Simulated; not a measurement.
Crystal: IrRu.

```
Ru Ir
1.0
     2.71547    0.01040    0.01550
    -1.34873    2.27284   -0.07195
     0.02463   -0.11782    4.38144
Ru Ir
1 1
Direct
  0.64196 0.33070 0.02835
  0.02471 0.00263 0.47165
```

The cell comes from a database or a generator and needn't be the stable form of this composition.

The cell isn't the ideal one: all atoms moved at random, sigma 0.15 Å a component, cell strained at random, sigma 0.03.

A run of the program on this cell left the log below. Logs are shortened: lines on timing, memory, paths and dates and some standing lists are left out, and cuts for length are marked.

```text
Warning: RAYON_NUM_THREADS=2 ignored (pool sized by the plan → 2); use --threads N
Ru: projections on atomic orbitals take those of the free atom 1s2 2s2 2p6 3s2 3p6 3d10 4s2 4p6 4d7 5s1, of charge +0.00 (hamiltonian.pseudopotentials.projection_atoms)
Ir: projections on atomic orbitals take those of the free atom 1s2 2s2 2p6 3s2 3p6 3d10 4s2 4p6 4d10 4f14 5s2 5p6 5d7 6s2, of charge +0.00 (hamiltonian.pseudopotentials.projection_atoms)
LAPW: plane waves up to 9.711 Å⁻¹, error target 1.0e-3 eV per atom; small_component_spin mean_spin; Ru in spheres of 1.179 Å, 32 of its electrons in bands, Dirac shells []; Ir in spheres of 1.233 Å, 47 of its electrons in bands, Dirac shells [] (how accurate: hamiltonian.pseudopotentials.lapw.basis_error, Limitations)
Engine: dft, aarch64-unknown-linux-gnu
Pseudopotentials: kind: all_electron
Pseudopotential: Ru, LAPW, valence charge 32, lapw/all_electron/scalar/gaussian/Ru, Koelling and Harmon's equation, gaussian nucleus
Pseudopotential: Ir, LAPW, valence charge 47, lapw/all_electron/scalar/gaussian/Ir, Koelling and Harmon's equation, gaussian nucleus
Functional definition: PBE
  parameter kappa = 0.804
  parameter beta = 0.06672455060314922
  exchange = pbe_x(kappa = kappa, mu = beta*pi^2/3)
  correlation = pbe_c(beta = beta)
Crystal: 2 atoms, lattice volume = 27.082 Å³
Basis set: ecut = 359.29239580051194 eV, 401 PW (Γ), exchange–correlation at level 2
Bands: 48, of which v1, the nominal top of the filled ones, is band 40 counted from 1 (39 counted from 0)
Symmetry: 1 space group operations
Space group: P1 (ITA 1), of the structure as read, at distance tolerance 3.0e-5 Å
[... 38 lines left out ...]
  Σ components = -608320.577107   (vs F -608320.577107, Δ=0.00e0)
  Basis errors (estimates in eV, not in F): energy 3.4e-4 per atom: plane waves 3.1e-4 (1.7e-4 summed), levels above the bands 4.4e-141, relativity 3.6e-8, radial functions 3.0e-5, core shells 1.5e-6; eigenvalues (radial functions only) 2.5e-6; not estimated: angular momenta, meshes, grids; target (lapw.basis_error) 1.0e-3; muffin-tin radii Ru 1.179 Å, Ir 1.233 Å
--- Forces (eV/Å), atoms counted from 1 ---
  atom   1  Ru     0.97732329    -0.78618879    -4.21335930
  atom   2  Ir    -0.97732205     0.78618815     4.21336345
  max |Σ_I F_I| component: 4.14e-6 eV/Å
--- Stress (GPa, compression-positive) ---
       17.583783       0.778167      -6.155874
        0.778167      40.042119      10.184414
       -6.155874      10.184414      33.653873
  P = ⅓ Tr σ = 30.4266 GPa (304.266 kbar)
--- Band table (eV; the first three rows and the last of 398) ---
  k-point 0: bands = ["-461.2648", "-461.2447", "-461.2237", "-413.9726", "-413.9490", "-413.9302", "-255.7678", "-255.7629", "-255.7387", "-255.7345", "-255.7195", "-240.0285", "-240.0220", "-240.0056", "-239.9969", "-239.9860", "-63.1262", "-43.3727", "-27.4509", "-27.4444", "-27.4213", "-27.4162", "-27.4121", "-27.4053", "-27.3994", "-20.1109", "-19.6934", "-19.6286", "-13.4242", "-12.9182", "-12.8526", "19.6152", "22.4246", "25.5189", "26.1200", "26.4041", "26.6692", "27.2082", "28.1607", "28.7837", "30.1694", "30.3058", "31.2788", "37.6880", "43.9089", "46.9407", "47.2910", "51.4455"]
  k-point 1: bands = ["-461.2648", "-461.2447", "-461.2237", "-413.9726", "-413.9490", "-413.9302", "-255.7678", "-255.7629", "-255.7387", "-255.7345", "-255.7195", "-240.0285", "-240.0220", "-240.0056", "-239.9969", "-239.9860", "-63.1262", "-43.3729", "-27.4509", "-27.4444", "-27.4213", "-27.4162", "-27.4121", "-27.4053", "-27.3994", "-20.1035", "-19.6932", "-19.6286", "-13.4374", "-12.9185", "-12.8526", "19.8552", "22.5342", "25.4608", "25.9682", "26.3435", "26.6447", "27.0802", "28.3043", "28.9892", "29.2264", "30.3708", "31.2093", "38.9240", "43.7606", "46.3316", "48.0671", "50.0385"]
  k-point 2: bands = ["-461.2648", "-461.2447", "-461.2237", "-413.9726", "-413.9490", "-413.9302", "-255.7678", "-255.7629", "-255.7387", "-255.7345", "-255.7195", "-240.0285", "-240.0220", "-240.0056", "-239.9969", "-239.9860", "-63.1262", "-43.3734", "-27.4509", "-27.4444", "-27.4213", "-27.4162", "-27.4121", "-27.4053", "-27.3994", "-20.0888", "-19.6929", "-19.6286", "-13.4640", "-12.9193", "-12.8527", "20.4102", "22.8441", "25.3478", "25.6589", "26.1419", "26.4209", "26.8406", "27.7756", "28.7380", "29.4877", "30.3553", "31.0262", "41.0115", "44.1307", "45.2780", "49.0272", "49.6667"]
  k-point 397: bands = ["-461.2648", "-461.2447", "-461.2237", "-413.9726", "-413.9490", "-413.9302", "-255.7678", "-255.7629", "-255.7387", "-255.7345", "-255.7195", "-240.0285", "-240.0220", "-240.0056", "-239.9969", "-239.9860", "-63.0776", "-43.2627", "-27.4479", "-27.4472", "-27.4240", "-27.4170", "-27.4099", "-27.4058", "-27.4008", "-20.3169", "-20.0022", "-19.8057", "-13.6384", "-13.3637", "-13.0578", "22.3477", "23.0689", "24.1324", "25.4908", "26.6233", "27.0586", "27.7364", "30.1435", "30.8397", "31.2359", "31.9742", "36.1505", "38.3409", "41.7866", "42.9307", "43.6582", "46.3465"]
--- Löwdin populations: 2 sites ---
  site symbol       q [e]
     0     Ru     44.0152
     1     Ir     76.7067
  spilling = 0.002298 (of n_electrons = 121.000000)
```

What input gives this log?

Single point with PBE, no spin polarisation. The files as run (others can give the same):

input.yaml
```yaml
crystal:
  lattice:
    - [2.71546712, 0.01039897, 0.01549949]
    - [-1.34872779, 2.27284443, -0.07195293]
    - [0.02463332, -0.11782338, 4.38144351]
  atoms:
    - { symbol: Ru, position: [0.64196047, 0.33069995, 0.02834626] }
    - { symbol: Ir, position: [0.0247062, 0.00263338, 0.47165374] }
kpoints:
  mp_grid: { grid: [11, 12, 6] }
scf:
  occupations: { method: fermi_dirac, width: 0.05 }
hamiltonian:
  xc: pbe
  pseudopotentials: { kind: all_electron, lapw: { basis_error: 0.001 } }
output:
  forces: true
  stress: true
  eigenvalues: true
  populations: true
```

Potentials or basis: all-electron LAPW, scalar-relativistic.
Command:
```console
$ dft run input.yaml --threads 2 --pin off --max-ram 6144MiB --backend cpu --events-out ev --progress --plain --runs-dir out
```

Caveat: so large a pressure means that the cell lies far from this level's equilibrium, or that cutoff or potentials fall short; forces of over 1 eV/Å show positions far from the minimum, so gaps and moduli don't describe the material at rest.

The PBE single point behind this (2 atoms in its input) took 3.7 min on 2 threads of Arm Neoverse V2, with a peak memory of 1.4 GiB. The host was shared, so the time is rough. The program was a development build.
